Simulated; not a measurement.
**RbVF3: magnetic order and moments**

Aim, for RbVF3: find which magnetic order is lowest.

Program: an electronic-structure code. Level of theory: DFT PBE, scalar-relativistic, plane waves, PAW. These are calculated values, not measurements.

### Step 1. The starting structure

Symmetry: Pm-3m, No. 221, cubic system. The conventional cell has a = 4.182 Å, b = 4.182 Å, c = 4.182 Å, α = 90.00°, β = 90.00°, γ = 90.00°. Rb (site symmetry m-3m) has 12 F at 2.96 Å as nearest neighbours. Around V (site symmetry m-3m) lie 6 F at 2.09 Å. F (site symmetry 4/mmm) is surrounded by 2 V at 2.09 Å and 4 Rb at 2.96 Å.

Coordinates:

```xyz
5
Lattice="4.1820 0.0000 0.0000 0.0000 4.1820 0.0000 0.0000 0.0000 4.1820" Properties=species:S:1:pos:R:3 pbc="T T T"
Rb    0.0000    0.0000    0.0000
V     2.0910    2.0910    2.0910
F     2.0910    2.0910    0.0000
F     0.0000    2.0910    2.0910
F     2.0910    0.0000    2.0910
```

The structure comes from the Crystallography Open Database; it is used as listed.

### Step 2. The base run, which the others are set against

File input.yaml:

```yaml
crystal:
  lattice:
    - [4.182, 0.0, 0.0]
    - [0.0, 4.182, 0.0]
    - [0.0, 0.0, 4.182]
  atoms:
    - { symbol: Rb, position: [0.0, 0.0, 0.0] }
    - { symbol: V, position: [0.5, 0.5, 0.5], spin: 2.46 }
    - { symbol: F, position: [0.5, 0.5, 0.0] }
    - { symbol: F, position: [0.0, 0.5, 0.5] }
    - { symbol: F, position: [0.5, 0.0, 0.5] }
basis:
  ecutwfc: 420
kpoints:
  mp_grid: { grid: [8, 8, 8] }
hamiltonian:
  xc: pbe
scf:
  occupations: { method: gaussian, width: 0.02 }
output:
  forces: true
  stress: true
  eigenvalues: true
  populations: true
magnetization:
  spin_polarized: true
```

Its results, from an earlier run: -1721.9143 eV/atom at zero smearing, pressure 2.72 GPa, largest force 0.000 eV/Å, gap on the mesh 0.82 eV, site moments V +2.23 μB, in 10 SCF cycles and 9.7 s.

### Step 3. Relaxing from the start: no spin polarisation

input.yaml, as its differences from that of step 2:

```diff
@@ -7,3 +7,3 @@
     - { symbol: Rb, position: [0.0, 0.0, 0.0] }
-    - { symbol: V, position: [0.5, 0.5, 0.5], spin: 2.46 }
+    - { symbol: V, position: [0.5, 0.5, 0.5] }
     - { symbol: F, position: [0.5, 0.5, 0.0] }
@@ -23,4 +23,6 @@
   eigenvalues: true
-  populations: true
-magnetization:
-  spin_polarized: true
+relax:
+  adjacent_minimum: "off"
+  f_tol: 0.01
+  max_steps: 60
+  cell: { stress_tol: 0.05 }
```

The run is started by

```
$ dft run input.yaml --threads 1 --pin off --max-ram 2560MiB --backend cpu --events-out ev --progress --plain --runs-dir out
```

Log (excerpt; [...] marks lines left out):

```text
Warning: RAYON_NUM_THREADS=1 ignored (pool sized by the plan → 1); use --threads N
[...]
Pseudopotentials: kind: paw
Pseudopotential: Rb, paw, valence charge 9, recommended cutoff 420 eV (normal), Rb.paw
Pseudopotential: V, paw, valence charge 13, recommended cutoff 420 eV (normal), V.paw
Pseudopotential: F, paw, valence charge 7, recommended cutoff 420 eV (normal), F.paw
Functional definition: PBE
[...]
Crystal: 5 atoms, lattice volume = 73.140 Å³
Basis set: ecut = 420 eV, 1365 PW (Γ), exchange–correlation on 60×60×60 points (8 copies of the dense FFT grid, shifted against one another)
Bands: 27, of which v1, the nominal top of the filled ones, is band 22 counted from 1 (21 counted from 0)
Symmetry: 48 space group operations
[...]
[... band rows left out ...]
[...]
--- Relaxed structure (4 steps of the walk, 4 accepted, 2 SCFs on fresh bases) ---
  F+E_penalty+E_count = -8608.01289921 eV   max|allowed force component| = 1.409e-29 eV/Å   (the final SCF, on the basis selected at the relaxed cell)
  cell:  # Å, volume = 72.2202 Å³
    - [4.1644052351784415, -3.209883240645393e-34, 1.6049416203226965e-35]
    - [-9.62964972193618e-35, 4.1644052351784415, 4.81482486096809e-35]
    - [1.6049416203226965e-35, 4.81482486096809e-35, 4.1644052351784415]
  atoms:
    - { symbol: Rb, position: [1.349204419367275e-38, -4.827153591185687e-37, 5.235602225029952e-49] }
    - { symbol: V, position: [0.5, 0.5, 0.5] }
    - { symbol: F, position: [0.5, 0.5, 2.269177238868274e-48] }
    - { symbol: F, position: [1.3492044253445476e-38, 0.5, 0.5] }
    - { symbol: F, position: [0.5, 1.1693104968864069e-37, 0.5] }
```

Wall time 21 s (1 thread of Arm Neoverse V2, shared host); peak memory 0.37 GiB.

Step by step:

| step | energy from step 1 (eV/cell) | largest force component (eV/Å) | pressure (GPa) | volume (Å³) |
| --- | --- | --- | --- | --- |
| 1 | 0.0000 | 0.0000 | -0.91 | 73.14 |
| 2 | -0.0041 | 0.0000 | -0.27 | 72.54 |
| 3 | -0.0051 | 0.0000 | 0.00 | 72.29 |
| 4 | -0.0029 | 0.0000 | -0.07 | 72.29 |
| 5 | -0.0031 | 0.0000 | 0.00 | 72.22 |
| 6 | -0.0029 | 0.0000 | 0.00 | 72.22 |

Step 1 is the start. Steps 4, 6 each repeat the geometry before them on a plane-wave basis chosen anew, so the energy can jump there without any move.

|  | before | after | change |
| --- | --- | --- | --- |
| a (Å) | 4.182 | 4.164 | -0.4 % |
| b (Å) | 4.182 | 4.164 | -0.4 % |
| c (Å) | 4.182 | 4.164 | -0.4 % |
| volume (Å³/atom) | 14.63 | 14.44 | -1.3 % |
| shortest distance (Å) | 2.091 | 2.082 | -0.4 % |
| space group (0.01 Å) | Pm-3m | Pm-3m | same |

Forces and stress were held to the start's 48 operations: a distortion of lower symmetry was not tested.

Read-out: -1721.6021 eV/atom at zero smearing, volume 14.44 Å³/atom and no gap on the mesh.

(Part 1 of 3 ends here.)
